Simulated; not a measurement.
# AlB2H5O: single points with varied inputs

How do the results and run time of AlB2H5O respond when the settings are drawn wide?

Computed with an electronic-structure code, Gaussian basis. Level: the settings change from run to run.

## Step 1: The molecule

The structure was relaxed beforehand with PBE0-D4 in a triple-zeta def2 set.

9 atoms, charge 0, spin multiplicity 1.

Atoms are counted from 1 here; the program's logs count them from 0.

Bond lengths: B1–Al2 2.113 Å, B1–H5 1.201 Å, B1–H6 1.202 Å, Al2–B3 2.153 Å, Al2–H7 1.602 Å, B3–O4 1.357 Å, B3–H8 1.212 Å, O4–H9 0.962 Å. Angles: Al2–B1–H5 122.9°, Al2–B1–H6 123.0°, H5–B1–H6 114.1°, B1–Al2–B3 122.9°, B1–Al2–H7 118.1°, B3–Al2–H7 119.0°, Al2–B3–O4 119.3°, Al2–B3–H8 123.3°, O4–B3–H8 117.5°, B3–O4–H9 113.8°.

## Step 2: PBE/cc-pVTZ-DK

Options: charge -1, multiplicity 2, the search for lower states set to full.

Input file in.yaml:

```yaml
crystal:
  periodic: [false, false, false]
  atoms:
    - {symbol: B, position_ang: [-0.512778, 0.624481, -2.091496]}
    - {symbol: Al, position_ang: [0.414590, 0.820474, -0.203102]}
    - {symbol: B, position_ang: [0.009904, -0.509362, 1.440802]}
    - {symbol: O, position_ang: [0.724848, -1.657338, 1.557433]}
    - {symbol: H, position_ang: [-0.036624, -0.016106, -2.989404]}
    - {symbol: H, position_ang: [-1.574746, 1.122111, -2.353336]}
    - {symbol: H, position_ang: [1.417741, 2.049400, 0.020435]}
    - {symbol: H, position_ang: [-0.837011, -0.290510, 2.279977]}
    - {symbol: H, position_ang: [0.482477, -2.189550, 2.321692]}
basis:
  gaussian: {orbitals: cc-pVTZ-DK}
total_charge: -1
magnetization: {spin_polarized: true, initial_magnetization: 1}
hamiltonian: {xc: {name: PBE}}
scf: {lower_state_search: full}
output: {forces: true}
```

Run with:

```sh
> dft run in.yaml --threads 2 --pin off --events-out ev --progress --plain --max-ram 4352MiB
```

Output:

```text
Functional definition: PBE
  name "PBE"
  cite "Perdew, Burke & Ernzerhof, Phys. Rev. Lett. 77, 3865 (1996) doi:10.1103/PhysRevLett.77.3865"
  parent pbe
  parameter kappa = 0.804
  parameter beta = 0.06672455060314922
  exchange = pbe_x(kappa = kappa, mu = beta*pi^2/3)
  correlation = pbe_c(beta = beta)
1163 factors; their error is unknown
mean field evaluation 1: about -10077.3900 eV, gradient 2.9e1 eV
mean field evaluation 2: about -10001.3056 eV, gradient 7.4e1 eV
mean field evaluation 4: about -10080.9401 eV, gradient 2.1e1 eV
mean field evaluation 8: about -10084.1741 eV, gradient 1.5e-1 eV
mean field evaluation 16: about -10084.1493 eV, gradient 5.7e-3 eV
mean field evaluation 32: about -10080.2378 eV, gradient 1.2e1 eV
mean field evaluation 64: about -10080.3725 eV, gradient 2.0e1 eV
mean field evaluation 96: about -10084.1492 eV, gradient 4.7e-2 eV
mean field evaluation 128: about -10084.1493 eV, gradient 5.4e-3 eV
mean field -10084.14925234 eV, -370.5856497415 hartree, gradient 2.1e-5 eV, S^2 0.754879; 9 other end points of the search recorded, 0 dependent functions left out
the calculation of the forces begins
reference -10084.14930312 eV, -370.5856516078 hartree; 19, 18 occupied and 175, 176 virtual orbitals, 1163 factors
Total energy: -10084.14930312 eV, -370.5856516078 hartree
Relativity: scalar
Atom 0 at    -0.512778     0.624481    -2.091496 Å, force     0.273221     0.098171     0.576377 eV/Å
Atom 1 at     0.414590     0.820474    -0.203102 Å, force    -0.707622    -0.391198    -0.784208 eV/Å
Atom 2 at     0.009904    -0.509362     1.440802 Å, force    -0.125790     1.576534    -0.369990 eV/Å
Atom 3 at     0.724848    -1.657338     1.557433 Å, force     0.943040    -1.155226    -0.090210 eV/Å
Atom 4 at    -0.036624    -0.016106    -2.989404 Å, force     0.177011    -0.316361    -0.260748 eV/Å
Atom 5 at    -1.574746     1.122111    -2.353336 Å, force    -0.403765     0.159873    -0.022472 eV/Å
Atom 6 at     1.417741     2.049400     0.020435 Å, force     0.479290     0.433889     0.369090 eV/Å
Atom 7 at    -0.837011    -0.290510     2.279977 Å, force    -0.383566    -0.102579     0.248535 eV/Å
Atom 8 at     0.482477    -2.189550     2.321692 Å, force    -0.251820    -0.303103     0.333626 eV/Å
Dipole moment:     0.321811    -0.712906     1.344907 e Å
```

It took 17 s on 2 threads of Intel Xeon Platinum 8488C, shared host.

Largest force 1.624 eV/Å, ⟨S²⟩ 0.755.

## Step 3: B97/def2-mTZVPP

This run has unrestricted orbitals.

in.yaml: that of step 2 with these lines changed.

```diff
@@ -13,7 +13,4 @@
 basis:
-  gaussian: {orbitals: cc-pVTZ-DK}
-total_charge: -1
-magnetization: {spin_polarized: true, initial_magnetization: 1}
-hamiltonian: {xc: {name: PBE}}
-scf: {lower_state_search: full}
-output: {forces: true}
+  gaussian: {orbitals: def2-mTZVPP}
+magnetization: {spin_polarized: true, initial_magnetization: 0}
+hamiltonian: {xc: {name: B97}}
```

The command is unchanged.

Output:

```text
Functional definition: B97
  name "B97"
  cite "Becke, J. Chem. Phys. 107, 8554 (1997) doi:10.1063/1.475007"
  parameter cx = 0.1943
  parameter cx0 = 0.8094
  parameter cx1 = 0.5073
  parameter cx2 = 0.7481
  parameter css0 = 0.1737
  parameter css1 = 2.3487
  parameter css2 = -2.4868
  parameter cos0 = 0.9454
  parameter cos1 = 0.7471
  parameter cos2 = -4.5961
  exchange = spin_sum(e_x_unif_s*poly(b97_u_x, cx0, cx1, cx2)) + cx*exact_x
  correlation = spin_sum(e_c_pw_same_spin*poly(b97_u_same, css0, css1, css2))
      + integral(e_c_pw_opposite_spin*poly(b97_u_opposite, cos0, cos1, cos2))
1037 factors; their error is unknown
mean field evaluation 1: about -10071.4549 eV, gradient 3.6e1 eV
mean field evaluation 2: about -10063.7846 eV, gradient 5.9e1 eV
mean field evaluation 4: about -10076.3804 eV, gradient 1.6e0 eV
mean field evaluation 8: about -10076.4298 eV, gradient 2.0e-2 eV
mean field -10076.42976664 eV, -370.3019638746 hartree, gradient 3.8e-5 eV, S^2 0.000000; 0 other end points of the search recorded, 0 dependent functions left out
reference -10076.42980163 eV, -370.3019651605 hartree; 18, 18 occupied and 91, 91 virtual orbitals, 1037 factors
Total energy: -10076.42980163 eV, -370.3019651605 hartree
```

Run time: 6 s. Hardware: 2 threads of Intel Xeon Platinum 8488C, shared host.

⟨S²⟩ 0.000.

## Step 4: r2SCAN0/cc-pVDZ

Set apart from the defaults: multiplicity 3, finite nuclei, D3(BJ) with three-body dispersion, the search for lower states set to off.

in.yaml: that of step 3 with these lines changed.

```diff
@@ -13,4 +13,6 @@
 basis:
-  gaussian: {orbitals: def2-mTZVPP}
-magnetization: {spin_polarized: true, initial_magnetization: 0}
-hamiltonian: {xc: {name: B97}}
+  gaussian: {orbitals: cc-pVDZ, nuclear_model: gaussian}
+magnetization: {spin_polarized: true, initial_magnetization: 2}
+hamiltonian: {xc: {name: r2SCAN0}, dispersion: d3bjatm}
+scf: {lower_state_search: off}
+output: {forces: true}
```

Launched as before.

Output:

```text
Functional definition: r2SCAN0
  name "r2SCAN0"
  cite "Bursch, Neugebauer, Ehlert & Grimme, J. Chem. Phys. 156, 134105 (2022) doi:10.1063/5.0086040"
  cite "Furness, Kaplan, Ning, Perdew & Sun, J. Phys. Chem. Lett. 11, 8208 (2020) doi:10.1021/acs.jpclett.0c02405"
  cite "Furness, Kaplan, Ning, Perdew & Sun, J. Phys. Chem. Lett. 11, 9248 (2020) doi:10.1021/acs.jpclett.0c03077"
  parent r2scan
  parameter a = 0.25
  parameter k0 = 0.174
  parameter k1 = 0.065
  parameter a1 = 4.9479
  exchange = (1 - a)*r2scan_x(k0 = k0, k1 = k1, a1 = a1) + a*exact_x
  correlation = r2scan_c
these checks for a lower state are left out or cut short: stability, starts, cluster_reference, orbital_swaps, neighbouring_geometries, increment
787 factors; integrals over basis functions are off by at most 1.0e-3 eV
mean field evaluation 1: about -10065.7462 eV, gradient 3.1e1 eV
mean field evaluation 2: about -10056.2496 eV, gradient 4.5e1 eV
mean field evaluation 4: about -10070.7947 eV, gradient 5.6e0 eV
mean field evaluation 8: about -10071.2963 eV, gradient 1.1e0 eV
mean field evaluation 16: about -10071.3572 eV, gradient 3.9e-2 eV
mean field -10071.35723622 eV, -370.1155518200 hartree, gradient 8.5e-6 eV, S^2 2.024391; 0 other end points of the search recorded, 0 dependent functions left out
the calculation of the forces begins
reference -10071.35724841 eV, -370.1155522678 hartree; 19, 17 occupied and 66, 68 virtual orbitals, 787 factors
Total energy: -10071.40139223 eV, -370.1171745236 hartree
Atom 0 at    -0.512778     0.624481    -2.091496 Å, force    -0.892043    -0.328523    -1.522225 eV/Å
Atom 1 at     0.414590     0.820474    -0.203102 Å, force     0.340156     0.312373     0.235021 eV/Å
Atom 2 at     0.009904    -0.509362     1.440802 Å, force    -0.073780    -0.900338     0.204869 eV/Å
Atom 3 at     0.724848    -1.657338     1.557433 Å, force    -0.030280     0.393937    -0.238367 eV/Å
Atom 4 at    -0.036624    -0.016106    -2.989404 Å, force     0.921665    -0.318106     0.533646 eV/Å
Atom 5 at    -1.574746     1.122111    -2.353336 Å, force    -0.167272     0.484677     0.985616 eV/Å
Atom 6 at     1.417741     2.049400     0.020435 Å, force    -0.009311     0.019437    -0.087808 eV/Å
Atom 7 at    -0.837011    -0.290510     2.279977 Å, force    -0.067644     0.271360    -0.090624 eV/Å
Atom 8 at     0.482477    -2.189550     2.321692 Å, force    -0.021492     0.065184    -0.020129 eV/Å
Dipole moment:     0.091604    -0.314014     0.857266 e Å
Checks for a lower state left out: stability, starts, cluster_reference, orbital_swaps, neighbouring_geometries, increment
```

It took 5.5 s on 2 threads of Intel Xeon Platinum 8488C, shared host.

Largest force 1.795 eV/Å, dipole 4.41 D, ⟨S²⟩ 2.024.

## Step 5: MP2/aug-cc-pVTZ

This run has multiplicity 3, coordinates scaled by 1.05, correlated electrons set to all.

Input file in.yaml:

```yaml
crystal:
  periodic: [false, false, false]
  atoms:
    - {symbol: B, position_ang: [-0.538417, 0.655705, -2.196071]}
    - {symbol: Al, position_ang: [0.435320, 0.861497, -0.213257]}
    - {symbol: B, position_ang: [0.010400, -0.534830, 1.512842]}
    - {symbol: O, position_ang: [0.761091, -1.740205, 1.635305]}
    - {symbol: H, position_ang: [-0.038456, -0.016912, -3.138874]}
    - {symbol: H, position_ang: [-1.653484, 1.178216, -2.471002]}
    - {symbol: H, position_ang: [1.488628, 2.151870, 0.021457]}
    - {symbol: H, position_ang: [-0.878861, -0.305036, 2.393976]}
    - {symbol: H, position_ang: [0.506601, -2.299027, 2.437776]}
basis:
  gaussian: {orbitals: aug-cc-pVTZ}
magnetization: {spin_polarized: true, initial_magnetization: 2}
hamiltonian: {xc: {name: HF}}
correlation: {method: mp2, electrons: all}
```

Launched as before.

Output:

```text
Functional definition: HF
  name "HF"
  cite "Fock, Z. Phys. 61, 126 (1930) doi:10.1007/BF01340294"
  parent pbe
  exchange = exact_x
  correlation = 0
1742 factors; integrals over basis functions are off by at most 1.4e-3 eV
mean field evaluation 1: about -10035.5642 eV, gradient 2.7e1 eV
mean field evaluation 2: about -10035.5673 eV, gradient 2.7e1 eV
mean field evaluation 4: about -10040.1091 eV, gradient 4.0e0 eV
mean field evaluation 8: about -10040.7262 eV, gradient 5.3e-1 eV
mean field evaluation 16: about -10040.7510 eV, gradient 2.2e-6 eV
mean field evaluation 32: about -10035.5638 eV, gradient 2.7e1 eV
mean field -10040.75097429 eV, -368.9907924398 hartree, gradient 2.2e-6 eV, S^2 2.033679; 2 other end points of the search recorded, 0 dependent functions left out
reference -10040.75097429 eV, -368.9907924398 hartree; 19, 17 occupied and 284, 286 virtual orbitals, 1742 factors
second order -17.10354748 eV of doubles, -0.00000000 eV of singles
Total energy: -10057.85452178 eV, -369.6193362166 hartree
```

Wall time 48 s (2 threads of Intel Xeon Platinum 8488C, shared host); peak memory 1 GiB.

⟨S²⟩ 2.034.

## Step 6: r2SCAN/cc-pVTZ

Options: a point charge of 2.00 e beside it, rVV10 dispersion.

Input file in.yaml:

```yaml
crystal:
  periodic: [false, false, false]
  atoms:
    - {symbol: B, position_ang: [-0.512778, 0.624481, -2.091496]}
    - {symbol: Al, position_ang: [0.414590, 0.820474, -0.203102]}
    - {symbol: B, position_ang: [0.009904, -0.509362, 1.440802]}
    - {symbol: O, position_ang: [0.724848, -1.657338, 1.557433]}
    - {symbol: H, position_ang: [-0.036624, -0.016106, -2.989404]}
    - {symbol: H, position_ang: [-1.574746, 1.122111, -2.353336]}
    - {symbol: H, position_ang: [1.417741, 2.049400, 0.020435]}
    - {symbol: H, position_ang: [-0.837011, -0.290510, 2.279977]}
    - {symbol: H, position_ang: [0.482477, -2.189550, 2.321692]}
basis:
  gaussian: {orbitals: cc-pVTZ, point_charges: [{charge: 2.00, position_ang: [6.342, -0.030, 0.930]}]}
hamiltonian: {xc: {name: r2SCAN}, dispersion: rvv10}
```

The command is unchanged.

Output:

```text
Functional definition: r2SCAN+rVV10
  name "r2SCAN+rVV10"
  cite "Furness, Kaplan, Ning, Perdew & Sun, J. Phys. Chem. Lett. 11, 8208 (2020) doi:10.1021/acs.jpclett.0c02405"
  cite "Furness, Kaplan, Ning, Perdew & Sun, J. Phys. Chem. Lett. 11, 9248 (2020) doi:10.1021/acs.jpclett.0c03077"
  cite "Vydrov & Van Voorhis, J. Chem. Phys. 133, 244103 (2010) doi:10.1063/1.3521275"
  cite "Sabatini, Gorni & de Gironcoli, Phys. Rev. B 87, 041108(R) (2013) doi:10.1103/PhysRevB.87.041108"
  cite "Ning et al., Phys. Rev. B 106, 075422 (2022) doi:10.1103/PhysRevB.106.075422"
  parent "r2scan"
  parameter k0 = 0.174
  parameter k1 = 0.065
  parameter a1 = 4.9479
  exchange = r2scan_x(k0 = k0, k1 = k1, a1 = a1)
  correlation = r2scan_c + rvv10(11.95, 0.0093)
1164 factors; their error is unknown
mean field evaluation 1: about -10068.3662 eV, gradient 5.5e1 eV
mean field evaluation 2: about -10055.5354 eV, gradient 9.9e1 eV
mean field evaluation 4: about -10074.2072 eV, gradient 3.4e0 eV
mean field evaluation 8: about -10074.2199 eV, gradient 3.9e-1 eV
mean field evaluation 16: about -10074.2202 eV, gradient 8.8e-6 eV
mean field -10074.22015396 eV, -370.2207621062 hartree, gradient 8.9e-6 eV, S^2 0.000000; 0 other end points of the search recorded, 0 dependent functions left out
reference -10074.22016926 eV, -370.2207626685 hartree; 18, 18 occupied and 176, 176 virtual orbitals, 1164 factors
Total energy: -10074.22016926 eV, -370.2207626685 hartree
```

It took 4.5 s on 2 threads of Intel Xeon Platinum 8488C, shared host.

## Step 7: SPW92/def2-mTZVP

This run has multiplicity 3, atoms shaken by 0.08 Å, the search for lower states set to light.

Input file in.yaml:

```yaml
crystal:
  periodic: [false, false, false]
  atoms:
    - {symbol: B, position_ang: [-0.496263, 0.555396, -2.258159]}
    - {symbol: Al, position_ang: [0.369610, 0.833403, -0.178780]}
    - {symbol: B, position_ang: [-0.076490, -0.478396, 1.412741]}
    - {symbol: O, position_ang: [0.780165, -1.570822, 1.602369]}
    - {symbol: H, position_ang: [-0.089197, -0.007702, -2.916789]}
    - {symbol: H, position_ang: [-1.567222, 1.134595, -2.251931]}
    - {symbol: H, position_ang: [1.438788, 2.052709, 0.042954]}
    - {symbol: H, position_ang: [-0.877339, -0.321438, 2.275659]}
    - {symbol: H, position_ang: [0.556387, -2.040276, 2.356908]}
basis:
  gaussian: {orbitals: def2-mTZVP}
magnetization: {spin_polarized: true, initial_magnetization: 2}
hamiltonian: {xc: {name: SPW92}}
scf: {lower_state_search: light}
output: {forces: true}
```

The command is unchanged.

Output:

```text
Functional definition: SPW92
  name "SPW92"
  cite "Dirac, Proc. Camb. Phil. Soc. 26, 376 (1930) doi:10.1017/S0305004100016108"
  cite "Slater, Phys. Rev. 81, 385 (1951) doi:10.1103/PhysRev.81.385"
  cite "Perdew & Wang, Phys. Rev. B 45, 13244 (1992) doi:10.1103/PhysRevB.45.13244"
  exchange = slater_x
  correlation = pw_c
951 factors; their error is unknown
mean field evaluation 1: about -10004.4539 eV, gradient 4.7e1 eV
mean field evaluation 2: about -9951.2012 eV, gradient 1.1e2 eV
mean field evaluation 4: about -10007.4561 eV, gradient 2.6e1 eV
mean field evaluation 8: about -10014.4836 eV, gradient 5.4e-1 eV
mean field evaluation 16: about -10014.4553 eV, gradient 5.6e-4 eV
mean field evaluation 32: about -10014.4294 eV, gradient 1.2e0 eV
mean field -10014.45528215 eV, -368.0244435775 hartree, gradient 1.8e-5 eV, S^2 2.004213; 6 other end points of the search recorded, 0 dependent functions left out
the calculation of the forces begins
reference -10014.45533058 eV, -368.0244453573 hartree; 19, 17 occupied and 80, 82 virtual orbitals, 951 factors
Total energy: -10014.45533058 eV, -368.0244453573 hartree
Atom 0 at    -0.496263     0.555396    -2.258159 Å, force    -4.962673     6.358490     7.428618 eV/Å
Atom 1 at     0.369610     0.833403    -0.178780 Å, force     0.064496     0.272912    -0.771438 eV/Å
Atom 2 at    -0.076490    -0.478396     1.412741 Å, force     1.437089    -1.692441     0.201651 eV/Å
Atom 3 at     0.780165    -1.570822     1.602369 Å, force    -0.206436     3.244771    -3.437094 eV/Å
Atom 4 at    -0.089197    -0.007702    -2.916789 Å, force     5.013503    -6.393446    -7.031673 eV/Å
Atom 5 at    -1.567222     1.134595    -2.251931 Å, force     0.245384     0.035048     0.540422 eV/Å
Atom 6 at     1.438788     2.052709     0.042954 Å, force    -0.179128    -0.138865    -0.132931 eV/Å
Atom 7 at    -0.877339    -0.321438     2.275659 Å, force    -0.626628     0.260067     0.187596 eV/Å
Atom 8 at     0.556387    -2.040276     2.356908 Å, force    -0.785608    -1.946535     3.014848 eV/Å
Dipole moment:    -0.004986    -0.177000     0.709762 e Å
```

Wall time 2.8 s (2 threads of Intel Xeon Platinum 8488C, shared host).

Largest force 10.966 eV/Å, dipole 3.51 D, ⟨S²⟩ 2.004.

## Step 8: BLYP/def2-SVPD

Set apart from the defaults: D4 dispersion, high accuracy.

Input file in.yaml:

```yaml
crystal:
  periodic: [false, false, false]
  atoms:
    - {symbol: B, position_ang: [-0.512778, 0.624481, -2.091496]}
    - {symbol: Al, position_ang: [0.414590, 0.820474, -0.203102]}
    - {symbol: B, position_ang: [0.009904, -0.509362, 1.440802]}
    - {symbol: O, position_ang: [0.724848, -1.657338, 1.557433]}
    - {symbol: H, position_ang: [-0.036624, -0.016106, -2.989404]}
    - {symbol: H, position_ang: [-1.574746, 1.122111, -2.353336]}
    - {symbol: H, position_ang: [1.417741, 2.049400, 0.020435]}
    - {symbol: H, position_ang: [-0.837011, -0.290510, 2.279977]}
    - {symbol: H, position_ang: [0.482477, -2.189550, 2.321692]}
basis:
  gaussian: {orbitals: def2-SVPD}
hamiltonian: {xc: {name: BLYP}, dispersion: d4}
accuracy: high
output: {forces: true}
```

Launched as before.

Output:

```text
Functional definition: BLYP
  name "BLYP"
  cite "Becke, Phys. Rev. A 38, 3098 (1988) doi:10.1103/PhysRevA.38.3098"
  cite "Lee, Yang & Parr, Phys. Rev. B 37, 785 (1988) doi:10.1103/PhysRevB.37.785"
  parameter beta = 0.0042
  parameter a = 0.04918
  parameter b = 0.132
  parameter c = 0.2533
  parameter d = 0.349
  exchange = b88_x(beta = beta)
  correlation = lyp_c(a = a, b = b, c = c, d = d)
2539 factors; integrals over basis functions are off by at most 3.6e-9 eV
mean field evaluation 1: about -10063.2019 eV, gradient 5.9e1 eV
mean field evaluation 2: about -10032.2223 eV, gradient 1.3e2 eV
mean field evaluation 4: about -10071.0363 eV, gradient 6.4e0 eV
mean field evaluation 8: about -10071.1681 eV, gradient 5.5e-1 eV
mean field evaluation 16: about -10071.1695 eV, gradient 6.2e-5 eV
mean field -10071.16948800 eV, -370.1086522001 hartree, gradient 5.5e-8 eV, S^2 0.000000; 0 other end points of the search recorded, 0 dependent functions left out
the calculation of the forces begins
reference -10071.16955580 eV, -370.1086546916 hartree; 18, 18 occupied and 109, 109 virtual orbitals, 2539 factors
Total energy: -10071.44616465 eV, -370.1188198794 hartree
Atom 0 at    -0.512778     0.624481    -2.091496 Å, force     0.143073     0.049119     0.261170 eV/Å
Atom 1 at     0.414590     0.820474    -0.203102 Å, force    -0.044587    -0.012996    -0.076971 eV/Å
Atom 2 at     0.009904    -0.509362     1.440802 Å, force    -0.108021     0.447379    -0.215240 eV/Å
Atom 3 at     0.724848    -1.657338     1.557433 Å, force     0.423381    -0.112072    -0.433290 eV/Å
Atom 4 at    -0.036624    -0.016106    -2.989404 Å, force     0.132883    -0.179555    -0.228723 eV/Å
Atom 5 at    -1.574746     1.122111    -2.353336 Å, force    -0.286424     0.129250    -0.055938 eV/Å
Atom 6 at     1.417741     2.049400     0.020435 Å, force     0.061563     0.069016     0.026170 eV/Å
Atom 7 at    -0.837011    -0.290510     2.279977 Å, force    -0.204199     0.060312     0.187499 eV/Å
Atom 8 at     0.482477    -2.189550     2.321692 Å, force    -0.117670    -0.450453     0.535322 eV/Å
Dipole moment:    -0.103504    -0.255284     0.321680 e Å
```

Run time: 10 s. Hardware: 2 threads of Intel Xeon Platinum 8488C, shared host.

Largest force 0.709 eV/Å, dipole 2.03 D.

(Continued in part 2 of 2.)
